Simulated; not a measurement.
**KCl: response to strain**

Aim: deform KCl (equal xy, yz and zx engineering shear strains of +2 %) and compute stress, forces and field gradients with LAPW, PAW and all-electron datasets made for the crystal.

Method: DFT PBE, scalar-relativistic.

**1. The starting structure**

The structure is cubic, space group Pm-3m (No. 221). The conventional cell has a = 3.634 Å, b = 3.634 Å, c = 3.634 Å, α = 90.00°, β = 90.00°, γ = 90.00°. K (site symmetry m-3m) is surrounded by 8 Cl at 3.15 Å. Cl (site symmetry m-3m) has 8 K at 3.15 Å as nearest neighbours.

Structure file:

```xyz
2
Lattice="3.6340 0.0000 0.0000 0.0000 3.6340 0.0000 0.0000 0.0000 3.6340" Properties=species:S:1:pos:R:3 pbc="T T T"
K     0.0000    0.0000    0.0000
Cl    1.8170    1.8170    1.8170
```

Atoms are numbered in the order of the input: K1, Cl2.

**2. After the deformation**

Space group Pm-3m before, R-3m after.

**3. Full-potential LAPW**

Input file input.yaml:

```yaml
crystal:
  lattice:
    - [3.634, 0.03634, 0.03634]
    - [0.03634, 3.634, 0.03634]
    - [0.03634, 0.03634, 3.634]
  atoms:
    - { symbol: K, position: [0.0, 0.0, 0.0] }
    - { symbol: Cl, position: [0.5, 0.5, 0.5] }
kpoints:
  mp_grid: { grid: [7, 7, 7] }
  band_path:
    path:
      - [0.0, 0.0, 0.0]
      - [0.5, 0.5, 0.5]
      - [0.5193194925, 0.4806805075, 0.5]
      - [0.5, -0.4806805075, 0.4806805075]
      - [0.5, 0.0, 0.0]
      - [0.0, 0.0, 0.0]
      - [0.4903402537, -0.4903402537, 0.0]
      - [0.5096597463, 0.0, 0.4903402537]
      - [0.5, 0.0, 0.5]
    npoints: 5
scf:
  occupations: { method: fermi_dirac, width: 0.02 }
hamiltonian:
  xc: pbe
  pseudopotentials: { kind: all_electron, lapw: { basis_error: 0.0005 } }
output:
  forces: true
  stress: true
  eigenvalues: true
```

Command:

```bash
> dft run input.yaml --threads 1 --pin off --max-ram 3072MiB --backend cpu --events-out ev --progress --plain --runs-dir out
```

Log:

```text
LAPW: plane waves up to 6.335 Å⁻¹, error target 5.0e-4 eV per atom; small_component_spin mean_spin; Cl in spheres of 1.543 Å, 15 of its electrons in bands, Dirac shells []; K in spheres of 1.583 Å, 9 of its electrons in bands, Dirac shells []
Engine: dft
Pseudopotentials: kind: all_electron
Pseudopotential: K, LAPW, valence charge 9, Koelling and Harmon's equation, gaussian nucleus
Pseudopotential: Cl, LAPW, valence charge 15, Koelling and Harmon's equation, gaussian nucleus
Functional definition: PBE
  parameter kappa = 0.804
  parameter beta = 0.06672455060314922
  exchange = pbe_x(kappa = kappa, mu = beta*pi^2/3)
  correlation = pbe_c(beta = beta)
Crystal: 2 atoms, lattice volume = 47.976 Å³
Basis set: ecut = 152.88397095374756 eV, 203 PW (Γ), exchange–correlation at level 2
Bands: 16, of which v1, the nominal top of the filled ones, is band 12 counted from 1 (11 counted from 0)
Symmetry: 12 space group operations
Space group: R-3m (ITA 166), of the structure as read, at distance tolerance 3.6e-5 Å
k-points: 44 of 343
Non-local potential: K, projectors of the file, none
Non-local potential: Cl, projectors of the file, none
Initial density: superposition of atomic densities (chi_scale 0.1, normalization cell, long waves kept (reshape's long-wave potential 0.00 eV rms))
Initial wavefunctions: plane waves of lowest kinetic energy (no species holds an atomic orbital)
Functional: x = pbe(κ = 0.804, μ = 0.2195149727645171), c = pbe(β = 0.06672455060314922)
iter 1 solved again at ethr=1.60e-3 eV; its pass at ethr=1.00e-1 eV (dr2=3.85e-1 eV) is discarded
SCF iter   1: F=—  HF=-28946.607694 eV  |F-HF|=—  |Δ(HF+E_count)|=         —  Δρ=1.89e-2  dr2=3.84e-1  ethr=1.60e-3  ⟨swp⟩=2.2  Hψ=4760  notcnv=0
preconditioner: auto → none  [insulator: Δε(μ)=6.410 eV  Ē_g=15.831 eV  σ=0.020 eV  W_gap=1.00  n_scr=12 (ndim 8)  ℏωp=20.1 eV  f_vac=0.000  D(μ)=0.00/eV (n_scr^D=0)  ε∞_Penn≈2.6]
iter 2 solved again at ethr=7.72e-5 eV; its pass at ethr=1.60e-3 eV (dr2=1.85e-2 eV) is discarded
SCF iter   2: F=—  HF=-28946.334309 eV  |F-HF|=—  |Δ(HF+E_count)|=   2.73e-1  Δρ=4.19e-3  dr2=1.85e-2  ethr=7.72e-5  ⟨swp⟩=2.1  Hψ=3999  notcnv=0  defer=1
SCF iter   3: F=—  HF=-28946.332427 eV  |F-HF|=—  |Δ(HF+E_count)|=         —  Δρ=2.60e-3  dr2=7.17e-3  ethr=7.72e-5  ⟨swp⟩=2.5  Hψ=2372  notcnv=0
the basis was enlarged: its passes take 400.3 KiB over the memory plan, 1 of 1 planned eigensolver slots
SCF iter   4: F=—  HF=-28946.334736 eV  |F-HF|=—  |Δ(HF+E_count)|=   2.31e-3  Δρ=1.51e-4  dr2=1.10e-5  ethr=2.99e-5  ⟨swp⟩=2.9  Hψ=2410  notcnv=0
SCF iter   5: F=—  HF=-28946.334780 eV  |F-HF|=—  |Δ(HF+E_count)|=   4.42e-5  Δρ=3.19e-5  dr2=5.58e-7  ethr=4.59e-8  ⟨swp⟩=3.0  Hψ=2458  notcnv=0
SCF iter   6: F=-28946.334782 eV  HF=-28946.334782 eV  |F-HF|=1.33e-8  |Δ(HF+E_count)|=   1.91e-6  Δρ=1.66e-6  dr2=1.06e-9  ethr=2.32e-9  ⟨swp⟩=3.0  Hψ=2421  notcnv=0
SCF 1 converged in 6 iterations: F = -28946.334782 eV  dr2 = 1.06e-9
NSCF: frozen V_eff on 41 k-points
SCF converged after 6 iterations
Free energy (F): -28946.334782 eV
Harris-Foulkes:  -28946.334782 eV  (|F-HF|=1.33e-8)
Internal energy: -28946.334782 eV  (E = F + TS)
E sigma→0 (E₀):  -28946.334782 eV
Fermi energy:    6.940185 eV
--- Per-component energies (eV) ---
  E_band       = -1636.938889
  E_kinetic    = 29127.729643
  E_xc         = -1679.826117
  E_electrostatic = -56394.238308  (all electrons and nuclei)
  E_smearing   = -0.000000  (= −TS)
  E_closure    = 0.000000  (closes the sum)
  E_atoms      = -28939.818367  (free atoms, spherical and without spin; not in F)
  Σ components = -28946.334782   (vs F -28946.334782, Δ=0.00e0)
  Basis errors (estimates in eV, not in F): energy 1.9e-4 per atom: plane waves 1.7e-4 (8.9e-5 summed), levels above the bands 6.5e-154, relativity 4.9e-9, radial functions 2.1e-5, core shells 6.2e-7; eigenvalues (radial functions only) 7.8e-6; not estimated: angular momenta, meshes, grids; target (lapw.basis_error) 5.0e-4; muffin-tin radii Cl 1.543 Å, K 1.583 Å
--- Forces (eV/Å), atoms counted from 1 ---
  atom   1  K      0.00000000     0.00000000     0.00000000
  atom   2  Cl     0.00000000    -0.00000000     0.00000000
  max |Σ_I F_I| component: 2.96e-31 eV/Å
--- Stress (GPa, compression-positive) ---
        4.518063      -0.261238      -0.261238
       -0.261238       4.518063      -0.261238
       -0.261238      -0.261238       4.518063
  P = ⅓ Tr σ = 4.5181 GPa (45.181 kbar)
--- Band table (eV; the first three rows and the last of 44) ---
  k-point 0: bands = ["-239.4023", "-178.3103", "-178.3097", "-178.3097", "-23.6684", "-8.7758", "-7.0182", "-7.0182", "-7.0086", "3.8998", "3.8998", "3.9274", "9.7225", "10.5032", "10.5032", "15.0261"]
  k-point 1: bands = ["-239.4023", "-178.3103", "-178.3097", "-178.3097", "-23.6612", "-8.8194", "-7.0072", "-7.0018", "-6.9834", "3.4322", "3.8827", "3.9117", "10.2393", "10.6938", "11.0524", "14.9895"]
  k-point 2: bands = ["-239.4023", "-178.3103", "-178.3097", "-178.3097", "-23.6448", "-8.9213", "-6.9826", "-6.9821", "-6.8969", "2.5675", "3.8428", "3.8948", "11.2385", "11.3354", "12.3127", "14.9851"]
  k-point 43: bands = ["-239.4023", "-178.3103", "-178.3097", "-178.3097", "-23.5673", "-8.2133", "-7.2861", "-7.2649", "-7.2626", "2.4539", "2.4748", "2.5440", "12.9546", "13.1538", "13.3841", "14.5842"]
```

It took 3.8 s on 1 thread of Intel Xeon 6975P-C (Granite Rapids), shared host; peak memory 0.31 GiB.


**4. Frozen-core PAW**

Input file input.yaml:

```yaml
crystal:
  lattice:
    - [3.634, 0.03634, 0.03634]
    - [0.03634, 3.634, 0.03634]
    - [0.03634, 0.03634, 3.634]
  atoms:
    - { symbol: K, position: [0.0, 0.0, 0.0] }
    - { symbol: Cl, position: [0.5, 0.5, 0.5] }
kpoints:
  mp_grid: { grid: [7, 7, 7] }
scf:
  occupations: { method: fermi_dirac, width: 0.02 }
hamiltonian:
  xc: pbe
  pseudopotentials: { kind: paw }
output:
  forces: true
  stress: true
  eigenvalues: true
  efg: { contact_densities: true }
```

Command:

```bash
> dft run input.yaml --threads 1 --pin off --max-ram 3072MiB --backend cpu --events-out ev --progress --plain --runs-dir out
```

Log (excerpt; [...] marks lines left out):

```text
[...]
Pseudopotentials: kind: paw
Pseudopotential: K, paw, valence charge 9, recommended cutoff 420 eV (normal)
Pseudopotential: Cl, paw, valence charge 7, recommended cutoff 420 eV (normal)
Functional definition: PBE
[...]
Crystal: 2 atoms, lattice volume = 47.976 Å³
Basis set: ecut = 420 eV, 949 PW (Γ), exchange–correlation on 50×50×50 points (8 copies of the dense FFT grid, shifted against one another)
Bands: 12, of which v1, the nominal top of the filled ones, is band 8 counted from 1 (7 counted from 0)
Symmetry: 12 space group operations
Space group: R-3m (ITA 166), of the structure as read, at distance tolerance 3.6e-5 Å
k-points: 44 of 343
[...]
SCF iter   1: F=—  HF=-2620.967063 eV  |F-HF|=—  |Δ(HF+E_count)|=         —  Δρ=2.97e-4  dr2=6.49e-5  ethr=1.77e-3  ⟨swp⟩=6.3  Hψ=3454  notcnv=0
[...]
Fermi energy:    6.369660 eV
[...]
--- Forces (eV/Å), atoms counted from 1 ---
  atom   1  K      0.00000000     0.00000000    -0.00000000
  atom   2  Cl     0.00000000     0.00000000    -0.00000000
[...]
--- Stress (GPa, compression-positive) ---
        4.516536      -0.261145      -0.261145
       -0.261145       4.516536      -0.261145
       -0.261145      -0.261145       4.516536
  P = ⅓ Tr σ = 4.5165 GPa (45.165 kbar)
--- PAW observables at the nuclei: V_zz in 10²¹ V/m², potentials from the cell's mean, atoms counted from 1 ---
  atom   1  K  V_zz =    +0.456196   η = 0.0000   by run symmetry: allowed
            electrostatic potential = -2064.798314 V   contact ρ = 34767.295392 e/Å³
  atom   2  Cl V_zz =    +0.107356   η = 0.0000   by run symmetry: allowed
            electrostatic potential = -1775.328069 V   contact ρ = 24093.206179 e/Å³
--- Band table (eV; the first three rows and the last of 44) ---
  k-point 0: bands = ["-24.2391", "-9.3461", "-7.5888", "-7.5888", "-7.5793", "3.3290", "3.3290", "3.3565", "9.1524", "9.9322", "9.9322", "14.4548"]
[...]
```

It took 1.6 s on 1 thread of Intel Xeon 6975P-C (Granite Rapids), shared host; peak memory 0.38 GiB.

This run gives: pressure 4.52 GPa; gap on the k mesh 5.61 eV (an odd mesh misses the zone boundary); Vzz K1 0.46 (η = 0.00), Cl2 0.11 (η = 0.00) (10²¹ V/m²).

**5. Datasets made for this crystal**

input.yaml, as its differences from that of step 4:

```diff
@@ -14,3 +14,3 @@
   xc: pbe
-  pseudopotentials: { kind: paw }
+  pseudopotentials: { kind: all_electron, datasets: crystal }
 output:
```

Command:

```bash
> dft run input.yaml --threads 1 --pin off --max-ram 3072MiB --backend cpu --events-out ev --progress --plain --runs-dir out
```

Log (excerpt; [...] marks lines left out):

```text
[...]
Pseudopotentials: kind: all_electron
Pseudopotential: K, paw, valence charge 9, recommended cutoff 260 eV (normal), Koelling and Harmon's equation, gaussian nucleus
Pseudopotential: Cl, paw, valence charge 7, recommended cutoff 260 eV (normal), Koelling and Harmon's equation, gaussian nucleus
Functional definition: PBE
[...]
Crystal: 2 atoms, lattice volume = 47.976 Å³
Basis set: ecut = 260 eV, 461 PW (Γ), exchange–correlation on 40×40×40 points (8 copies of the dense FFT grid, shifted against one another)
Bands: 12, of which v1, the nominal top of the filled ones, is band 8 counted from 1 (7 counted from 0)
Symmetry: 12 space group operations
Space group: R-3m (ITA 166), of the structure as read, at distance tolerance 3.6e-5 Å
k-points: 44 of 343
[...]
--- Forces (eV/Å), atoms counted from 1 ---
  atom   1  K     -0.00000000     0.00000000     0.00000000
  atom   2  Cl    -0.00000000    -0.00000000    -0.00000000
[...]
--- Stress (GPa, compression-positive) ---
        4.517835      -0.261094      -0.261094
       -0.261094       4.517835      -0.261094
       -0.261094      -0.261094       4.517835
  P = ⅓ Tr σ = 4.5178 GPa (45.178 kbar)
--- PAW observables at the nuclei: V_zz in 10²¹ V/m², potentials from the cell's mean, atoms counted from 1 ---
  atom   1  K  V_zz =    +0.448723   η = 0.0000   by run symmetry: allowed
            electrostatic potential = -2064.768160 V   contact ρ = 34807.667360 e/Å³
  atom   2  Cl V_zz =    +0.105930   η = 0.0000   by run symmetry: allowed
            electrostatic potential = -1775.221827 V   contact ρ = 24118.044398 e/Å³
--- Band table (eV; the first three rows and the last of 44) ---
  k-point 0: bands = ["-23.6687", "-8.7759", "-7.0184", "-7.0184", "-7.0088", "3.8998", "3.8998", "3.9274", "9.7227", "10.5034"]
[...]
```

Wall time 2.9 s (1 thread of Intel Xeon 6975P-C (Granite Rapids), shared host); peak memory 0.41 GiB.

This run gives: pressure 4.52 GPa; gap on the k mesh 5.61 eV (an odd mesh misses the zone boundary); Vzz K1 0.45 (η = 0.00), Cl2 0.11 (η = 0.00) (10²¹ V/m²).

**6. Stress and forces compared**

Stress (GPa, compression positive):

```csv
method,xx,yy,zz,yz,xz,xy
LAPW,4.52,4.52,4.52,-0.26,-0.26,-0.26
PAW,4.52,4.52,4.52,-0.26,-0.26,-0.26
crystal datasets,4.52,4.52,4.52,-0.26,-0.26,-0.26
```

| method | pressure (GPa) | gap on the k mesh (eV) | Vzz K1 (10²¹ V/m²) | Vzz Cl2 (10²¹ V/m²) | SCF cycles, all passes |
| --- | --- | --- | --- | --- | --- |
| LAPW | 4.52 | 5.61 | – | – | 6 |
| PAW | 4.52 | 5.61 | 0.46 | 0.11 | 6 |
| crystal datasets | 4.52 | 5.61 | 0.45 | 0.11 | 8 |

**7. What came out**

| quantity | value |
| --- | --- |
| pressure | LAPW 4.52, PAW 4.52, crystal datasets 4.52 GPa |
| largest shear or deviatoric stress (LAPW) | 0.26 GPa |

In words: The largest part of the stress beyond the pressure is 0.26 GPa in size; the atoms are carried along and not relaxed. No run of the undeformed cell stands beside it, so the pressure holds what the given cell had before the change. PAW: stress within 0.01 GPa of LAPW. Crystal datasets: stress within 0.01 GPa of LAPW.
